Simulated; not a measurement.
# CdGa2O3: a closer look at a trial structure, part 2 of 2

Aim: for this structure of CdGa2O3, see whether it has a gap, which orbitals make up the states near it and how charge is shared.

DFT PBE, scalar-relativistic, plane waves, PAW. Earlier steps stand in the parts before.

## (3) Changing settings: xc_grid 1, preconditioner kerker_dos, chi_scale 0.0

Contents of input.yaml:

```yaml
crystal:
  lattice:
    - [2.8712786635, 0.0, 0.0]
    - [0.0, 2.8712786635, 0.0]
    - [0.0, 0.0, 8.6187441447]
  atoms:
    - { symbol: Cd, position: [0.0, 0.0, 0.0] }
    - { symbol: Ga, position: [0.0, 0.0, 0.3353997895] }
    - { symbol: Ga, position: [0.0, 0.0, 0.6646002105] }
    - { symbol: O, position: [0.5, 0.5, 0.1750264946] }
    - { symbol: O, position: [0.5, 0.5, 0.5] }
    - { symbol: O, position: [0.5, 0.5, 0.8249735054] }
basis:
  ecutwfc: 420
  xc_grid: 1
kpoints:
  mp_grid: { grid: [14, 14, 6] }
hamiltonian:
  xc: pbe
scf:
  occupations: { method: gaussian, width: 0.1 }
  mixing: { preconditioner: kerker_dos }
  initial_density: { chi_scale: 0.0 }
output:
  forces: true
  eigenvalues: true
  stress: true
```

The run is started by

```sh
> dft run input.yaml --threads 1 --pin off --max-ram 2560MiB --backend cpu --events-out ev --progress --plain --runs-dir out
```

Output:

```text
Warning: RAYON_NUM_THREADS=1 ignored (pool sized by the plan → 1); use --threads N
Engine: dft, x86_64-unknown-linux-gnu
Pseudopotentials: kind: paw
Pseudopotential: Cd, paw, valence charge 20, recommended cutoff 420 eV (normal), Cd.paw
Pseudopotential: Ga, paw, valence charge 13, recommended cutoff 420 eV (normal), Ga.paw
Pseudopotential: O, paw, valence charge 6, recommended cutoff 420 eV (normal), O.paw
Functional definition: PBE
  parameter kappa = 0.804
  parameter beta = 0.06672455060314922
  exchange = pbe_x(kappa = kappa, mu = beta*pi^2/3)
  correlation = pbe_c(beta = beta)
Crystal: 6 atoms, lattice volume = 71.055 Å³
Basis set: ecut = 420 eV, 1385 PW (Γ)
Bands: 39, of which v1, the nominal top of the filled ones, is band 32 counted from 1 (31 counted from 0)
Symmetry: 16 space group operations
Space group: P4/mmm (ITA 123), of the structure as read, at distance tolerance 4.1e-5 Å
k-points: 144 of 1176
Non-local potential: Cd, projectors of the file, l = 0: 3, l = 1: 2, l = 2: 2, l = 3: 1
Non-local potential: Ga, projectors of the file, l = 0: 2, l = 1: 2, l = 2: 3, l = 3: 1
Non-local potential: O, projectors of the file, l = 0: 2, l = 1: 2, l = 2: 1
PAW form: soft (Blöchl's): semilocal exchange-correlation on the pseudo side does not see the compensation charge
PAW one-centre angular grid: Cd, 590 points (default); XC on 64 Gauss nodes
PAW one-centre angular grid: Ga, 590 points (default); XC on 64 Gauss nodes
PAW one-centre angular grid: O, 110 points (default); XC on 64 Gauss nodes
Initial density: superposition of atomic densities (chi_scale 0, normalization cell)
Initial wavefunctions: pseudopotential atomic-orbital guess
Functional: x = pbe(κ = 0.804, μ = 0.2195149727645171), c = pbe(β = 0.06672455060314922)
SCF iter   1: F=—  HF=-17522.898826 eV  |F-HF|=—  |Δ(HF+E_count)|=         —  Δρ=1.48e-1  dr2=1.98e1  ethr=3.10e-3  ⟨swp⟩=4.4  Hψ=17966  notcnv=0  defer=12
SCF iter   2: F=—  HF=-17518.782284 eV  |F-HF|=—  |Δ(HF+E_count)|=    4.12e0  Δρ=4.67e-2  dr2=2.78e0  ethr=3.10e-3  ⟨swp⟩=3.0  Hψ=12109  notcnv=0  defer=250
SCF iter   3: F=—  HF=-17518.262584 eV  |F-HF|=—  |Δ(HF+E_count)|=   5.20e-1  Δρ=2.80e-2  dr2=1.18e0  ethr=3.10e-3  ⟨swp⟩=2.1  Hψ=7290  notcnv=0  defer=235
SCF iter   4: F=—  HF=-17518.021570 eV  |F-HF|=—  |Δ(HF+E_count)|=   2.41e-1  Δρ=1.35e-2  dr2=1.91e-1  ethr=1.85e-3  ⟨swp⟩=2.2  Hψ=9923  notcnv=0  defer=236
SCF iter   5: F=—  HF=-17517.958444 eV  |F-HF|=—  |Δ(HF+E_count)|=   6.31e-2  Δρ=5.36e-3  dr2=9.71e-2  ethr=2.98e-4  ⟨swp⟩=2.0  Hψ=11132  notcnv=0  defer=253
SCF iter   6: F=—  HF=-17517.952258 eV  |F-HF|=—  |Δ(HF+E_count)|=   6.19e-3  Δρ=5.65e-3  dr2=2.01e-2  ethr=1.52e-4  ⟨swp⟩=2.0  Hψ=6375  notcnv=0  defer=253
SCF iter   7: F=—  HF=-17517.946322 eV  |F-HF|=—  |Δ(HF+E_count)|=   5.94e-3  Δρ=1.06e-3  dr2=2.67e-3  ethr=3.14e-5  ⟨swp⟩=2.0  Hψ=9939  notcnv=0  defer=252
SCF iter   8: F=—  HF=-17517.946106 eV  |F-HF|=—  |Δ(HF+E_count)|=   2.15e-4  Δρ=4.82e-4  dr2=4.89e-4  ethr=4.18e-6  ⟨swp⟩=1.6  Hψ=5643  notcnv=0  defer=247
SCF iter   9: F=—  HF=-17517.946087 eV  |F-HF|=—  |Δ(HF+E_count)|=   1.89e-5  Δρ=1.11e-4  dr2=1.46e-5  ethr=7.65e-7  ⟨swp⟩=1.7  Hψ=5665  notcnv=0  defer=247
SCF iter  10: F=—  HF=-17517.946093 eV  |F-HF|=—  |Δ(HF+E_count)|=   5.75e-6  Δρ=4.12e-5  dr2=1.30e-6  ethr=2.28e-8  ⟨swp⟩=2.1  Hψ=8304  notcnv=0  defer=246
SCF iter  11: F=—  HF=-17517.946093 eV  |F-HF|=—  |Δ(HF+E_count)|=   8.24e-8  Δρ=1.62e-5  dr2=2.13e-7  ethr=2.03e-9  ⟨swp⟩=2.0  Hψ=9440  notcnv=0  defer=246
SCF iter  12: F=—  HF=-17517.946093 eV  |F-HF|=—  |Δ(HF+E_count)|=   3.11e-9  Δρ=1.33e-5  dr2=1.10e-7  ethr=1.56e-10  ⟨swp⟩=9.6  Hψ=22617  notcnv=0
SCF iter  13: F=-17517.946093 eV  HF=-17517.946093 eV  |F-HF|=2.40e-9  |Δ(HF+E_count)|=   2.47e-8  Δρ=2.69e-6  dr2=3.79e-9  ethr=1.56e-10  ⟨swp⟩=3.9  Hψ=15780  notcnv=0
SCF 1 converged in 13 iterations: F = -17517.946093 eV  dr2 = 3.79e-9
SCF converged after 13 iterations
Free energy (F): -17517.946093 eV
Harris-Foulkes:  -17517.946093 eV  (|F-HF|=2.40e-9)
Internal energy: -17517.934582 eV  (E = F + TS)
E sigma→0 (E₀):  -17517.940338 eV
Entropy (-TS):   -0.011511 eV (-1.919 meV/atom)
Fermi energy:    12.161227 eV
--- Per-component energies (eV) ---
  E_band       = -385.362876
  E_kinetic    = 1252.005105
  E_local      = -7049.897989  (includes V_loc(G=0)·N_el)
  E_nonlocal   = 1030.122957
  E_hartree    = 3234.644365
  E_xc         = -534.144782
  E_vxc        = -617.034238  (∫ρ·V_xc dr)
  E_paw        = -8534.171581  (= ΣΔE_a)
  E_vpaw       = -1469.853886  (= ΣTr[D̂ρ^β])
  E_aug_tail   = 0.006685  (compensation charges beyond the density's cutoff)
  E_ewald      = -6916.499343
  E_smearing   = -0.011511  (= −TS)
  E_closure    = 0.000000  (closes the sum)
  Σ components = -17517.946093   (vs F -17517.946093, Δ=0.00e0)
--- Forces (eV/Å), atoms counted from 1 ---
  atom   1  Cd     0.00000000     0.00000000     0.00000000
  atom   2  Ga    -0.00000000     0.00000000     0.00673022
  atom   3  Ga    -0.00000000     0.00000000    -0.00673022
  atom   4  O      0.00000000     0.00000000     0.00163247
  atom   5  O      0.00000000    -0.00000000     0.00000000
  atom   6  O      0.00000000     0.00000000    -0.00163247
  max |Σ_I F_I| component: 8.67e-19 eV/Å
--- Stress (GPa, compression-positive) ---
       -0.001207       0.000000       0.000000
        0.000000      -0.001207       0.000000
        0.000000       0.000000       0.044682
  P = ⅓ Tr σ = 0.0141 GPa (0.141 kbar)
--- Band table (eV; the first three rows and the last of 144) ---
  k-point 0: bands = ["-90.6168", "-51.6854", "-51.6854", "-51.6772", "-7.0008", "-6.3447", "-6.2958", "-3.0052", "-2.9905", "-2.9712", "-2.8476", "-2.7512", "-2.7512", "-2.6884", "-2.6884", "-2.6542", "-2.6490", "2.3127", "2.4110", "3.6361", "3.6361", "4.0051", "4.2447", "5.4128", "7.6380", "9.3413", "9.3413", "9.3864", "9.9172", "9.9172", "10.1276", "10.1276", "11.8015", "12.2106", "16.9777", "17.1064", "22.3347", "22.4475", "22.4475"]
  k-point 1: bands = ["-90.6168", "-51.6854", "-51.6854", "-51.6772", "-6.9804", "-6.4702", "-6.1888", "-3.0052", "-2.9906", "-2.9698", "-2.8495", "-2.7514", "-2.7514", "-2.6882", "-2.6882", "-2.6542", "-2.6490", "2.3127", "2.3838", "3.6360", "3.6360", "4.0051", "4.2660", "5.4841", "7.4886", "9.3641", "9.3641", "9.5404", "9.8439", "9.8439", "10.1785", "10.1785", "11.4160", "12.6441", "16.0746", "18.0786", "22.3226", "22.4102", "22.4251"]
  k-point 2: bands = ["-90.6168", "-51.6854", "-51.6854", "-51.6772", "-6.9260", "-6.6085", "-6.1011", "-3.0052", "-2.9906", "-2.9667", "-2.8535", "-2.7517", "-2.7517", "-2.6879", "-2.6879", "-2.6542", "-2.6490", "2.3127", "2.3323", "3.6358", "3.6358", "4.0051", "4.3025", "5.6564", "7.1930", "9.4258", "9.4258", "9.7190", "9.7190", "9.8799", "10.2427", "10.2427", "10.9377", "13.2466", "15.2301", "19.1443", "21.4193", "22.2997", "22.3856"]
  k-point 143: bands = ["-90.6094", "-51.7380", "-51.7380", "-51.6678", "-5.6756", "-5.5198", "-5.0370", "-2.9027", "-2.9027", "-2.8140", "-2.8085", "-2.7942", "-2.7942", "-2.6502", "-2.5712", "-2.5707", "-2.5675", "2.7228", "2.7614", "2.7614", "3.6111", "4.4278", "6.6626", "6.6626", "6.8885", "6.8885", "8.5681", "8.7600", "8.7600", "9.5563", "9.8921", "10.1555", "11.6610", "14.4846", "14.5634", "14.5634", "16.8784", "17.0398", "17.0398"]
```

It took 22 s on 1 thread of Intel Xeon at 2.70GHz, shared host; peak memory 0.55 GiB.

```csv
run,ending,energy change,pressure (GPa),gap (eV),force (eV/Å),cycles,time
step 2,converged,0,0.0,0.00,0.01,9,98 s
variant,converged,0.0 meV/atom,0.0,0.00,0.01,13,22 s
```

Changing the numerical grids, mixing and start leaves the energy as it was (0.0 meV/atom).

## (4) Outcome

What follows sums up all 2 parts.

| quantity | value |
| --- | --- |
| gap | none (metal) |
| states at the Fermi level | 2.22 per eV per cell |
| Bader charges | Cd +1.06, Ga +1.12, O -1.11 to -1.08 e |

It comes out metallic. Of the projected weight within 0.25 eV of the Fermi level, the largest part is Ga 4s (46 %) and O 2p (45 %). Charge transfer between the atoms is strong (Bader charges up to 1.1 e). Spin polarisation is off in the runs that give these values; a magnetic solution could lie lower.
